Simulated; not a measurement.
# LiFeP (P4/nmm): seeking the equilibrium cell

Where does the pressure of LiFeP (P4/nmm) vanish?

Program: an electronic-structure code. Level of theory: DFT PBE, scalar-relativistic, plane waves, PAW. These are calculated values, not measurements.

## 1. The structure to begin with

Symmetry: P4/nmm, No. 129, tetragonal system. The conventional cell has a = 3.667 Å, b = 3.667 Å, c = 5.829 Å, α = 90.00°, β = 90.00°, γ = 90.00°. Around Li (site symmetry 4mm) lie 5 P at 2.63 to 2.72 Å and 4 Fe at 2.72 Å. Around Fe (site symmetry -4m2) lie 4 P at 2.19 Å. P (site symmetry 4mm) is surrounded by 4 Fe at 2.19 Å and 5 Li at 2.63 to 2.72 Å.

Coordinates:

```cif
data_structure
_symmetry_space_group_name_H-M 'P 1'
_symmetry_Int_Tables_number 1
_cell_length_a 3.6669
_cell_length_b 3.6669
_cell_length_c 5.8293
_cell_angle_alpha 90.000
_cell_angle_beta 90.000
_cell_angle_gamma 90.000
_cell_volume 78.38
loop_
_atom_site_label
_atom_site_type_symbol
_atom_site_fract_x
_atom_site_fract_y
_atom_site_fract_z
_atom_site_occupancy
Li1 Li 0.00000 0.50000 0.65454 1
Li2 Li 0.50000 0.00000 0.34546 1
Fe1 Fe 0.00000 0.00000 0.00000 1
Fe2 Fe 0.50000 0.50000 0.00000 1
P1 P 0.50000 0.00000 0.79579 1
P2 P 0.00000 0.50000 0.20421 1
```

The moments start at Fe 2.50 μB.

## 2. First run, at the start cell

File input.yaml:

```yaml
crystal:
  lattice:
    - [3.6669254, 0.0, 0.0]
    - [0.0, 3.6669254, 0.0]
    - [0.0, 0.0, 5.82930352]
  atoms:
    - { symbol: Li, position: [0.0, 0.5, 0.65453739] }
    - { symbol: Li, position: [0.5, 0.0, 0.34546261] }
    - { symbol: Fe, position: [0.0, 0.0, 0.0], spin: 2.5 }
    - { symbol: Fe, position: [0.5, 0.5, 0.0], spin: 2.5 }
    - { symbol: P, position: [0.5, 0.0, 0.79578922] }
    - { symbol: P, position: [0.0, 0.5, 0.20421078] }
basis:
  ecutwfc: 420
  ecutrho_ratio: 4
kpoints:
  mp_grid: { grid: [12, 12, 8] }
hamiltonian:
  xc: pbe
scf:
  occupations: { method: gaussian, width: 0.05 }
output:
  forces: true
  stress: true
  eigenvalues: true
  populations: true
magnetization:
  spin_polarized: true
relax:
  f_tol: 0.01
  max_steps: 60
  cell: { stress_tol: 0.04 }
```

On the command line:

```bash
$ dft run input.yaml --threads 4 --pin off --max-ram 10240MiB --backend cpu --events-out ev --progress --plain --runs-dir out
```

The program printed:

```text
Warning: RAYON_NUM_THREADS=4 ignored (pool sized by the plan → 4); use --threads N
Engine: dft, aarch64-unknown-linux-gnu
Pseudopotentials: kind: paw
Pseudopotential: Li, paw, valence charge 3, recommended cutoff 420 eV (normal), Li.paw
Pseudopotential: Fe, paw, valence charge 16, recommended cutoff 420 eV (normal), Fe.paw
Pseudopotential: P, paw, valence charge 5, recommended cutoff 420 eV (normal), P.paw
Functional definition: PBE
  parameter kappa = 0.804
  parameter beta = 0.06672455060314922
  exchange = pbe_x(kappa = kappa, mu = beta*pi^2/3)
  correlation = pbe_c(beta = beta)
Crystal: 6 atoms, lattice volume = 78.383 Å³
Basis set: ecut = 420 eV, 1531 PW (Γ), exchange–correlation on 50×50×80 points (8 copies of the dense FFT grid, shifted against one another)
Bands: 33, of which v1, the nominal top of the filled ones, is band 24 counted from 1 (23 counted from 0)
Symmetry: 16 space group operations
Space group: P4/nmm (ITA 129), of the structure as read, at distance tolerance 4.3e-5 Å
Magnetic group: BNS 129.411 (UNI 1071), of the structure as read, at distance tolerance 4.3e-5 Å
k-points: 140 of 1152
Non-local potential: Li, projectors of the file, l = 0: 3, l = 1: 2, l = 2: 1
Non-local potential: Fe, projectors of the file, l = 0: 3, l = 1: 2, l = 2: 3, l = 3: 1
Non-local potential: P, projectors of the file, l = 0: 2, l = 1: 2, l = 2: 2
PAW form: soft (Blöchl's): semilocal exchange-correlation on the pseudo side does not see the compensation charge
PAW one-centre angular grid: Li, 110 points (default); XC on 64 Gauss nodes
PAW one-centre angular grid: Fe, 590 points (default); XC on 64 Gauss nodes
PAW one-centre angular grid: P, 110 points (default); XC on 64 Gauss nodes
Initial density: superposition of atomic densities (chi_scale 0.1, normalization cell, long waves kept (reshape's long-wave potential 0.02 eV rms))
Starting moments: Σ|m| = 5 μB on 2 of 6 sites
Initial wavefunctions: pseudopotential atomic-orbital guess
Functional: x = pbe(κ = 0.804, μ = 0.2195149727645171), c = pbe(β = 0.06672455060314922)
iter 1 solved again at ethr=2.57e-3 eV; its pass at ethr=3.10e-3 eV (dr2=1.23e0 eV) is discarded
SCF iter   1: F=—  HF=-10881.680958 eV  |F-HF|=—  |Δ(HF+E_count)|=         —  Δρ=2.78e-2 (↑2.78e-2 ↓2.18e-2)  dr2=1.25e0  dr2_m=1.28e-1  M=4.064 μB ∫|m|=4.396 μB  β_m=0.30  ethr=2.57e-3  ⟨swp⟩=1.0  Hψ=52354  notcnv=0
Mixer restart at iter 1: flushing history
preconditioner: auto → Kerker (q_TF=auto, 2.514 Å⁻¹)  [metal: Δε(μ)=0.003 eV  Ē_g=8.177 eV  σ=0.050 eV  W_gap=0.04  n_scr=20 (ndim 8)  ℏωp=22.2 eV  f_vac=0.000  D(μ)=6.93/eV (n_scr^D=90)]
spin=Collinear: Kerker preconditioning applied to the charge; magnetization (m = ρ↑ − ρ↓) channel mixes plain (no charge-response kernel on spin).
SCF iter   2: F=—  HF=-10881.922918 eV  |F-HF|=—  |Δ(HF+E_count)|=   2.42e-1  Δρ=2.37e-2 (↑1.52e-2 ↓2.37e-2)  dr2=1.27e0  dr2_m=1.72e-1  M=3.744 μB ∫|m|=4.163 μB  β_m=0.47  ethr=2.57e-3  ⟨swp⟩=2.0  Hψ=11605  notcnv=0  defer=1
SCF iter   3: F=—  HF=-10883.254992 eV  |F-HF|=—  |Δ(HF+E_count)|=    1.33e0  Δρ=3.14e-2 (↑1.60e-2 ↓3.14e-2)  dr2=1.57e0  dr2_m=3.38e-1  M=3.228 μB ∫|m|=3.817 μB  β_m=0.58  ethr=2.57e-3  ⟨swp⟩=2.0  Hψ=11655  notcnv=0  defer=1
SCF iter   4: F=—  HF=-10884.158152 eV  |F-HF|=—  |Δ(HF+E_count)|=   9.03e-1  Δρ=3.68e-2 (↑1.35e-2 ↓3.68e-2)  dr2=1.69e0  dr2_m=4.08e-1  M=2.634 μB ∫|m|=3.408 μB  β_m=0.06  ethr=2.57e-3  ⟨swp⟩=1.6  Hψ=12023  notcnv=0  defer=314
SCF iter   5: F=—  HF=-10883.729254 eV  |F-HF|=—  |Δ(HF+E_count)|=   4.29e-1  Δρ=2.67e-2 (↑2.67e-2 ↓1.92e-2)  dr2=6.04e-1  dr2_m=2.94e-1  M=2.629 μB ∫|m|=3.320 μB  β_m=0.34  ethr=2.57e-3  ⟨swp⟩=2.0  Hψ=10669  notcnv=0  defer=944
SCF iter   6: F=—  HF=-10884.967768 eV  |F-HF|=—  |Δ(HF+E_count)|=    1.24e0  Δρ=3.10e-2 (↑3.10e-2 ↓1.39e-2)  dr2=3.75e-1  dr2_m=3.09e-1  M=1.371 μB ∫|m|=2.196 μB  β_m=0.55  ethr=1.26e-3  ⟨swp⟩=2.6  Hψ=13876  notcnv=0  defer=995
SCF iter   7: F=—  HF=-10885.528792 eV  |F-HF|=—  |Δ(HF+E_count)|=         —  Δρ=1.82e-2 (↑1.82e-2 ↓1.17e-2)  dr2=8.77e-2  dr2_m=1.12e-1  M=0.129 μB ∫|m|=0.292 μB  β_m=1.00  ethr=7.81e-4  ⟨swp⟩=2.7  Hψ=15715  notcnv=0  defer=945
Mixer restart at iter 7: flushing history
SCF iter   8: F=—  HF=-10885.682281 eV  |F-HF|=—  |Δ(HF+E_count)|=   1.53e-1  Δρ=2.17e-2 (↑1.55e-2 ↓2.17e-2)  dr2=1.14e0  dr2_m=7.91e-3  M=0.081 μB ∫|m|=0.152 μB  β_m=0.97  ethr=1.04e-4  ⟨swp⟩=2.7  Hψ=18893  notcnv=0  defer=1178
SCF iter   9: F=—  HF=-10886.140154 eV  |F-HF|=—  |Δ(HF+E_count)|=   4.58e-1  Δρ=3.41e-2 (↑3.41e-2 ↓3.04e-2)  dr2=2.03e0  dr2_m=2.70e-3  M=0.046 μB ∫|m|=0.084 μB  β_m=0.38  ethr=1.04e-4  ⟨swp⟩=4.3  Hψ=24652  notcnv=0  defer=1137
SCF iter  10: F=—  HF=-10885.790561 eV  |F-HF|=—  |Δ(HF+E_count)|=   3.50e-1  Δρ=1.41e-2 (↑1.41e-2 ↓1.07e-2)  dr2=2.64e-1  dr2_m=2.61e-3  M=0.050 μB ∫|m|=0.086 μB  β_m=0.83  ethr=1.04e-4  ⟨swp⟩=3.1  Hψ=21078  notcnv=0  defer=1142
SCF iter  11: F=—  HF=-10885.706432 eV  |F-HF|=—  |Δ(HF+E_count)|=   8.41e-2  Δρ=2.76e-3 (↑2.76e-3 ↓2.52e-3)  dr2=1.87e-2  dr2_m=7.38e-5  M=0.022 μB ∫|m|=0.028 μB  β_m=0.92  ethr=1.04e-4  ⟨swp⟩=2.9  Hψ=18087  notcnv=0  defer=1142
SCF iter  12: F=—  HF=-10885.711339 eV  |F-HF|=—  |Δ(HF+E_count)|=   4.91e-3  Δρ=8.43e-4 (↑8.43e-4 ↓2.56e-4)  dr2=7.96e-4  dr2_m=1.00e-4  M=0.020 μB ∫|m|=0.030 μB  β_m=0.94  ethr=3.89e-5  ⟨swp⟩=2.0  Hψ=13014  notcnv=0  defer=1142
SCF iter  13: F=—  HF=-10885.711161 eV  |F-HF|=—  |Δ(HF+E_count)|=   1.78e-4  Δρ=5.63e-4 (↑2.68e-4 ↓5.63e-4)  dr2=4.41e-4  dr2_m=2.03e-5  M=0.013 μB ∫|m|=0.017 μB  β_m=0.97  ethr=1.66e-6  ⟨swp⟩=2.0  Hψ=16828  notcnv=0  defer=1140
SCF iter  14: F=—  HF=-10885.711170 eV  |F-HF|=—  |Δ(HF+E_count)|=   9.22e-6  Δρ=2.22e-4 (↑2.22e-4 ↓8.64e-5)  dr2=7.45e-5  dr2_m=5.48e-6  M=0.007 μB ∫|m|=0.009 μB  β_m=0.99  ethr=9.20e-7  ⟨swp⟩=2.0  Hψ=11826  notcnv=0  defer=1140
SCF iter  15: F=—  HF=-10885.711127 eV  |F-HF|=—  |Δ(HF+E_count)|=   4.28e-5  Δρ=1.01e-4 (↑1.01e-4 ↓2.44e-5)  dr2=7.62e-6  dr2_m=2.42e-6  M=0.004 μB ∫|m|=0.005 μB  β_m=0.99  ethr=1.55e-7  ⟨swp⟩=1.6  Hψ=10451  notcnv=0  defer=1140
SCF iter  16: F=—  HF=-10885.711128 eV  |F-HF|=—  |Δ(HF+E_count)|=   5.18e-7  Δρ=6.25e-5 (↑6.25e-5 ↓4.19e-5)  dr2=1.10e-5  dr2_m=1.02e-7  M=0.001 μB ∫|m|=0.001 μB  β_m=1.00  ethr=1.59e-8  ⟨swp⟩=2.1  Hψ=11430  notcnv=0  defer=1140
SCF iter  17: F=—  HF=-10885.711127 eV  |F-HF|=—  |Δ(HF+E_count)|=   7.74e-7  Δρ=1.47e-5 (↑1.47e-5 ↓1.14e-5)  dr2=5.82e-7  dr2_m=3.23e-9  M=0.000 μB ∫|m|=0.000 μB  β_m=1.00  ethr=1.59e-8  ⟨swp⟩=2.0  Hψ=10755  notcnv=0  defer=1140
SCF iter  18: F=—  HF=-10885.711127 eV  |F-HF|=—  |Δ(HF+E_count)|=   4.33e-8  Δρ=2.52e-6 (↑1.37e-6 ↓2.52e-6)  dr2=1.60e-8  dr2_m=3.35e-10  M=0.000 μB ∫|m|=0.000 μB  β_m=1.00  ethr=1.21e-9  ⟨swp⟩=2.0  Hψ=11245  notcnv=0  defer=1140
SCF iter  19: F=-10885.711127 eV  HF=-10885.711127 eV  |F-HF|=4.75e-9  |Δ(HF+E_count)|=   2.54e-9  Δρ=1.20e-6 (↑9.87e-7 ↓1.20e-6)  dr2=5.24e-9  dr2_m=9.90e-12  M=0.000 μB ∫|m|=0.000 μB  ethr=3.34e-11  ⟨swp⟩=10.1  Hψ=43508  notcnv=0
WARN: the starting moments were not kept: the SCF closed with an absolute magnetisation of 2.8e-5 μB, where they sum to 5 μB in size (2 sites). That is at most 0.1 of that sum. Measured as dr2_m measures the in/out step, that magnetisation stands 5.3e-10 eV from none, at or under the dr2_threshold of 1.0e-7 eV: it is no larger than a step whose dr2_m would equal this threshold. The system may hold no moment; this SCF shows only that its start led to no more than that. To try another start: raise the starting moments (crystal.atoms[].spin, magnetization.per_species, magnetization.initial_magnetization, or on a non-collinear deck that types none of these the spinor_matrix: blocks that start its atoms; where the total moment is fixed, keep their sum and leave initial_magnetization as it is; typed ones take the place of any that the run laid by itself, positive ones on a crystal's lanthanoids without a Hubbard term where scf.initial_density.shell_occupations: [] is typed) or, if the notice of its spin-set hold's release reads "site moments contracting" or "site moments show no strong build", lengthen the hold (scf.mixing.spin_hold: { on: { confirm: 4 } }). Each may lead to a state that holds a moment. A second SCF, from the converged charge density, with the starting moments and any scf.initial_density.shell_occupations laid on it anew, would have followed, and was not run: the deck does not ask for one (magnetization.retry_lost_moments is false, the default). To let it run, set magnetization.retry_lost_moments: true and run the deck again, where that key's refused combinations let it; where memory then withholds it, that run's warning says so.
SCF 1 converged in 19 iterations: F = -10885.711127 eV  dr2 = 5.24e-9
relax step   1: F+E_penalty+E_count = -10885.71112710 eV  Δ(F+E_penalty+E_count) = +0.000e0 eV  max|allowed force component| = 4.761e-1 eV/Å  Δτ_max = 0.0000 Å  P = +3.258 GPa  Ω = 78.383 Å³  (19 SCF iters, dr2 threshold 1.00e-7 eV, accepted)
[... 21 lines left out ...]
relax step   2: F+E_penalty+E_count = -10885.72885432 eV  Δ(F+E_penalty+E_count) = -1.773e-2 eV  max|allowed force component| = 2.532e-1 eV/Å  Δτ_max = 0.0068 Å  P = +1.350 GPa  Ω = 79.339 Å³  energy of the carried Pulay correction = -2.665e-4 eV  (11 SCF iters, dr2 threshold 6.00e-7 eV, accepted)
[... 16 lines left out ...]
relax step   3: F+E_penalty+E_count = -10885.73412413 eV  Δ(F+E_penalty+E_count) = -5.270e-3 eV  max|allowed force component| = 2.662e-2 eV/Å  Δτ_max = 0.0121 Å  P = +0.023 GPa  Ω = 79.823 Å³  energy of the carried Pulay correction = -4.003e-4 eV  (10 SCF iters, dr2 threshold 6.00e-7 eV, accepted)
[... 16 lines left out ...]
relax step   4: F+E_penalty+E_count = -10885.73428756 eV  Δ(F+E_penalty+E_count) = -1.634e-4 eV  max|allowed force component| = 3.225e-3 eV/Å  Δτ_max = 0.0028 Å  P = -0.033 GPa  Ω = 79.812 Å³  energy of the carried Pulay correction = -3.972e-4 eV  (9 SCF iters, dr2 threshold 7.53e-8 eV, accepted)
[... 12 lines left out ...]
relax step   5: F+E_penalty+E_count = -10885.73431475 eV  Δ(F+E_penalty+E_count) = -2.719e-5 eV  max|allowed force component| = 1.219e-3 eV/Å  Δτ_max = 0.0008 Å  P = -0.003 GPa  Ω = 79.780 Å³  energy of the carried Pulay correction = -3.886e-4 eV  (6 SCF iters, dr2 threshold 9.66e-9 eV, accepted)
[... 20 lines left out ...]
relax step   6: F+E_penalty+E_count = -10885.73471579 eV  Δ(F+E_penalty+E_count) = -4.010e-4 eV  max|allowed force component| = 1.569e-3 eV/Å  Δτ_max = 0.0000 Å  P = +0.004 GPa  Ω = 79.780 Å³  stress off target by 5.70e-3 GPa  SCF on the basis re-selected at this cell (its energy is not comparable with the rows above)  (14 SCF iters)
basis re-selected at this cell: Δ(F+E_penalty+E_count) = -4.010e-4 eV, ΔP = +0.007 GPa vs the last step (what re-selecting the basis moved, of the pressure what is left beyond the Pulay correction that the steps carried, after the strain that the cell walked since its last selection, with what the two solves' SCF thresholds leave and, on support functions, any second-order correction that the steps lacked; it is no measure of the basis error at this ecutwfc). This SCF's stress stands 5.70e-3 GPa from its target on what of the cell is left free (relax.cell.stress_tol is 4.00e-2 GPa) and its largest allowed force component is 1.57e-3 eV/Å (relax.f_tol is 1.00e-2 eV/Å): within both
SCF converged after 14 iterations
Magnetization: 0.0000 μB (24.0000 up, 24.0000 down)
Absolute magnetization: 0.0000 μB (∫|ρ↑−ρ↓|, with the PAW one-centre terms)
Spin contamination: 0.0000 ħ² per cell (⟨S²⟩ above its minimum at these occupations)
Per-site moments (μB) at R_I (Å): [(-5.522801663115639e-9, 1.079340642520537), (-5.522801784923202e-9, 1.079340642520537), (3.568576141319921e-7, 0.9116363503330671), (3.5685761377710535e-7, 0.9116363503330671), (-3.235242581400793e-8, 0.9116363503330671), (-3.235242569220808e-8, 0.9116363503330671)]
Free energy (F): -10885.734716 eV
Harris-Foulkes:  -10885.734716 eV  (|F-HF|=1.09e-11)
Internal energy: -10885.731177 eV  (E = F + TS)
E sigma→0 (E₀):  -10885.732946 eV
Entropy (-TS):   -0.003539 eV (-0.590 meV/atom)
Fermi energy:    9.777862 eV
--- Per-component energies (eV) ---
  E_band       = -796.763529
  E_kinetic    = 905.785601
  E_local      = -8274.415139  (includes V_loc(G=0)·N_el)
  E_nonlocal   = 429.271881
  E_hartree    = 3619.188524
  E_xc         = -386.594671
  E_vxc        = -461.387011  (∫ρ·V_xc dr)
  E_paw        = -3910.536254  (= ΣΔE_a)
  E_vpaw       = -634.397794  (= ΣTr[D̂ρ^β])
  E_aug_tail   = 0.001626  (compensation charges beyond the density's cutoff)
  E_ewald      = -3268.432745
  E_smearing   = -0.003539  (= −TS)
  E_closure    = -0.000000  (closes the sum)
  Σ components = -10885.734716   (vs F -10885.734716, Δ=0.00e0)
--- Forces (eV/Å), atoms counted from 1 ---
  atom   1  Li     0.00000000     0.00000000     0.00010694
  atom   2  Li     0.00000000     0.00000000    -0.00010694
  atom   3  Fe     0.00000000     0.00000000    -0.00000000
  atom   4  Fe     0.00000000     0.00000000     0.00000000
  atom   5  P      0.00000000     0.00000000     0.00156935
  atom   6  P      0.00000000     0.00000000    -0.00156935
  max |Σ_I F_I| component: 2.17e-19 eV/Å
--- Stress (GPa, compression-positive) ---
        0.002516       0.000000       0.000000
        0.000000       0.002516       0.000000
        0.000000       0.000000       0.005702
  P = ⅓ Tr σ = 0.0036 GPa (0.036 kbar)
--- Band table (eV; the first three rows and the last of 280) ---
  k-point 0 ↑: bands = ["-76.7592", "-76.7243", "-43.0042", "-43.0042", "-42.8491", "-42.8491", "-42.7209", "-42.6833", "-36.1989", "-36.1901", "-2.6302", "-0.7156", "4.2123", "5.1583", "5.9816", "5.9816", "6.9945", "6.9945", "6.9966", "9.0293", "9.0765", "9.8949", "9.9706", "9.9706", "10.8136", "11.9413", "13.2451", "13.2451", "13.8070", "14.9596", "15.1735", "15.6531", "15.6531"]
[... 3 lines left out ...]
--- Relaxed structure (5 steps of the walk, 5 accepted, 1 SCFs on fresh bases) ---
  F+E_penalty+E_count = -10885.73471579 eV   max|allowed force component| = 1.569e-3 eV/Å   (the final SCF, on the basis selected at the relaxed cell)
  cell:  # Å, volume = 79.7804 Å³
    - [3.6882391768792795, 5.15686357938238e-35, 0.0]
    - [5.15686357938238e-35, 3.6882391768792795, 0.0]
    - [0.0, 0.0, 5.864868676152157]
  atoms:
    - { symbol: Li, position: [9.027159625105989e-36, 0.5, 0.6538169869187072] }
    - { symbol: Li, position: [0.5, 2.461952625028905e-36, 0.34618301308129285] }
    - { symbol: Fe, position: [9.027159625105987e-36, 0.0, 1.6519382956981763e-35] }
    - { symbol: Fe, position: [0.5, 0.5, -1.6519382956981763e-35] }
    - { symbol: P, position: [0.5, 8.206508750096346e-37, 0.7923282757104398] }
    - { symbol: P, position: [-1.8464644687716791e-35, 0.5, 0.2076717242895601] }
--- Löwdin populations: 6 sites ---
  site symbol       q [e]    m [muB]
     0     Li      2.4242    -0.0000
     1     Li      2.4242    -0.0000
     2     Fe     15.8061     0.0000
     3     Fe     15.8061     0.0000
     4      P      5.4000    -0.0000
     5      P      5.4000    -0.0000
  spilling = 0.015408 (of n_electrons = 48.000000)
```

It took 92 s on 4 threads of Arm Neoverse V2, shared host; peak memory 0.81 GiB.

How the relaxation went:

```
step  energy from step 1 (meV/atom)  largest force component (eV/Å)  pressure (GPa)  volume (Å³/atom)
   1                            0.0                           0.476            3.26            13.064
   2                           -3.0                           0.253            1.35            13.223
   3                           -3.8                           0.027            0.02            13.304
   4                           -3.9                           0.003           -0.03            13.302
   5                           -3.9                           0.001            0.00            13.297
   6                           -3.9                           0.002            0.00            13.297
```

Step 1 is the start. Step 6 repeats the geometry before it on a plane-wave basis chosen anew for the final cell, which shifts the energy by -0.1 meV/atom. The run keeps the 16 symmetry operations that it found, so it can't reach a distortion that breaks them.

In short: volume 13.297 Å³/atom, pressure 0.00 GPa, metallic, no moment left.

## 3. Results

| quantity | value |
| --- | --- |
| volume | 13.297 Å³/atom |
| pressure | 0.00 GPa |
| conventional cell | a = 3.688 Å, b = 3.688 Å, c = 5.865 Å, α = 90.00°, β = 90.00°, γ = 90.00° |
| gap on the mesh | none (metal) |

In words: The volume went from 13.06 to 13.30 Å³/atom (+1.8 %), where 0.00 GPa is left. A run loses the moments it was seeded with; other starts can end magnetic.
